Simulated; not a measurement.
# Nudged elastic band run: Zn$_{8}$O$_{6}$F, charge -1

Input:

```yaml
crystal:
  lattice:
    - [-3.2342, -5.601799, 0.0]
    - [4.8513, -2.800899, 0.0]
    - [0.0, 0.0, 5.1772]
  atoms:
    - { symbol: Zn, position: [0.48487, 0.33621577, -0.11921361] }
    - { symbol: Zn, position: [0.48239497, 0.66271668, 0.5121452] }
    - { symbol: F, position: [0.53030536, 0.34289075, 0.27081736] }
    - { symbol: O, position: [0.48161961, 0.70538134, 0.90207632] }
    - { symbol: Zn, position: [0.23048828, 0.89266462, 0.00709318] }
    - { symbol: Zn, position: [0.24650982, 0.1735732, 0.56860041] }
    - { symbol: O, position: [0.23995248, 0.85011559, 0.39952141] }
    - { symbol: Zn, position: [0.0398815, 0.29364694, 0.00501562] }
    - { symbol: Zn, position: [-0.00159908, 0.66026971, 0.51983454] }
    - { symbol: O, position: [0.00367639, 0.32680865, 0.3934389] }
    - { symbol: O, position: [0.0048413, 0.64396928, 0.90505789] }
    - { symbol: Zn, position: [0.75251766, 0.82403065, 0.00896015] }
    - { symbol: Zn, position: [0.74711752, 0.16223565, 0.50286171] }
    - { symbol: O, position: [0.74272155, 0.82375332, 0.39600815] }
    - { symbol: O, position: [0.76476344, 0.16021784, 0.88436179] }
total_charge: -1
basis:
  ecutwfc: 420.0
kpoints:
  mp_grid: { grid: [2, 2, 2] }
hamiltonian:
  xc: pbe
  pseudopotentials: { kind: paw, paw: { folder: soft_1 } }
scf:
  occupations: { method: fermi_dirac, width: 0.05 }
  lower_state_search: "off"
neb:
  images: 5
  f_tol: 0.05
  initial_path: idpp
  max_iterations: 35
  final_atoms:
    - { symbol: Zn, position: [0.50379772, 0.3283818, 0.07023451] }
    - { symbol: Zn, position: [0.51935396, 0.60909452, 0.50801982] }
    - { symbol: F, position: [0.22177782, 0.15998892, -0.22823642] }
    - { symbol: O, position: [0.50924973, 0.65127431, 0.90038835] }
    - { symbol: Zn, position: [0.26715494, 0.83935047, 0.01379782] }
    - { symbol: Zn, position: [0.26543431, 0.16564358, 0.38228929] }
    - { symbol: O, position: [0.26815218, 0.79632912, 0.40325009] }
    - { symbol: Zn, position: [0.00317452, 0.33894423, 0.00412481] }
    - { symbol: Zn, position: [-0.00246664, 0.67733845, 0.51051085] }
    - { symbol: O, position: [-0.01477356, 0.34117636, 0.38604835] }
    - { symbol: O, position: [0.00691456, 0.6779078, 0.89748018] }
    - { symbol: Zn, position: [0.75093098, 0.84121609, 0.02062427] }
    - { symbol: Zn, position: [0.70993909, 0.20781905, 0.50580399] }
    - { symbol: O, position: [0.74526409, 0.85743586, 0.40608189] }
    - { symbol: O, position: [0.74609647, 0.17476621, 0.8942822] }
  order_check: true
```

Launched with:

```bash
$ dft run input.yaml --threads 1 --pin off --max-ram 3072MiB --backend cpu --events-out ev --progress --plain --runs-dir out
```

Output, in part (warnings, iteration lines):

```
NEB end point (image 0): max|allowed force component| = 2.328e-2 eV/Å (the criterion of neb.relax_end_points is 1.000e-2)
NEB end point (image 6): max|allowed force component| = 8.962e-3 eV/Å (the criterion of neb.relax_end_points is 1.000e-2)
NEB iter   1: max|band force component| = 4.686e0 eV/Å  barrier→ = 2.1726 eV  barrier← = 2.1728 eV  Δτ_max = 0.1563 Å  (96 SCF iters)
NEB iter   2: max|band force component| = 2.726e0 eV/Å  barrier→ = 1.5006 eV  barrier← = 1.5009 eV  Δτ_max = 0.1992 Å  (51 SCF iters)
NEB iter   3: max|band force component| = 9.446e-1 eV/Å  barrier→ = 0.8665 eV  barrier← = 0.8668 eV  Δτ_max = 0.1990 Å  (54 SCF iters)
NEB iter   4: max|band force component| = 6.531e-1 eV/Å  barrier→ = 0.5968 eV  barrier← = 0.5970 eV  Δτ_max = 0.1979 Å  (50 SCF iters)
NEB iter   5: max|band force component| = 5.284e-1 eV/Å  barrier→ = 0.5455 eV  barrier← = 0.5458 eV  Δτ_max = 0.1923 Å  (47 SCF iters)
NEB iter   6: max|band force component| = 3.695e-1 eV/Å  barrier→ = 0.5939 eV  barrier← = 0.5942 eV  CI = image 2  Δτ_max = 0.1018 Å  (47 SCF iters)
NEB iter   7: max|band force component| = 2.161e-1 eV/Å  barrier→ = 0.5888 eV  barrier← = 0.5891 eV  CI = image 2  Δτ_max = 0.1030 Å  (45 SCF iters)
NEB iter   8: max|band force component| = 1.409e-1 eV/Å  barrier→ = 0.5695 eV  barrier← = 0.5697 eV  CI = image 2  Δτ_max = 0.1395 Å  (44 SCF iters)
NEB iter   9: max|band force component| = 1.290e-1 eV/Å  barrier→ = 0.5637 eV  barrier← = 0.5640 eV  CI = image 2  Δτ_max = 0.0755 Å  (46 SCF iters)
NEB iter  10: max|band force component| = 7.945e-2 eV/Å  barrier→ = 0.5582 eV  barrier← = 0.5584 eV  CI = image 2  Δτ_max = 0.0949 Å  (44 SCF iters)
NEB iter  11: max|band force component| = 9.668e-2 eV/Å  barrier→ = 0.5523 eV  barrier← = 0.5526 eV  CI = image 2  Δτ_max = 0.0476 Å  (43 SCF iters)
NEB iter  12: max|band force component| = 6.283e-2 eV/Å  barrier→ = 0.5487 eV  barrier← = 0.5489 eV  CI = image 2  Δτ_max = 0.0385 Å  (38 SCF iters)
NEB iter  13: max|band force component| = 4.009e-2 eV/Å  barrier→ = 0.5471 eV  barrier← = 0.5474 eV  CI = image 2  Δτ_max = 0.0000 Å  (447 SCF iters)
```

It converged. The profile has 2 maxima (images 2, 4) with wells between them (image 3): this band takes more than one step, which may be the mechanism or a detour left from its start path. By the program's own check the climbing image is a first-order saddle point (lowest curvatures found: -1.98 and 0.53 eV/Å²). Limits of this set-up: coarse k mesh, charged cell in a uniform background, uncorrected.

Final band (atoms are numbered from 1 in the order of the input):

```tsv
image	path coordinate (Å)	energy (eV)	Zn1–F3 (Å)	F3–Zn6 (Å)
0	0.00	0.00	2.04	2.58
1	0.95	0.08	2.02	2.28
2	1.90	0.55	1.95	2.24
3	2.93	0.33	1.97	2.42
4	3.95	0.47	2.02	2.62
5	4.98	0.43	2.29	2.27
6	6.01	0.00	2.57	2.04
```

Run time: 18 min on 1 thread of Arm Neoverse V1 (shared host), peak memory 0.78 GiB.
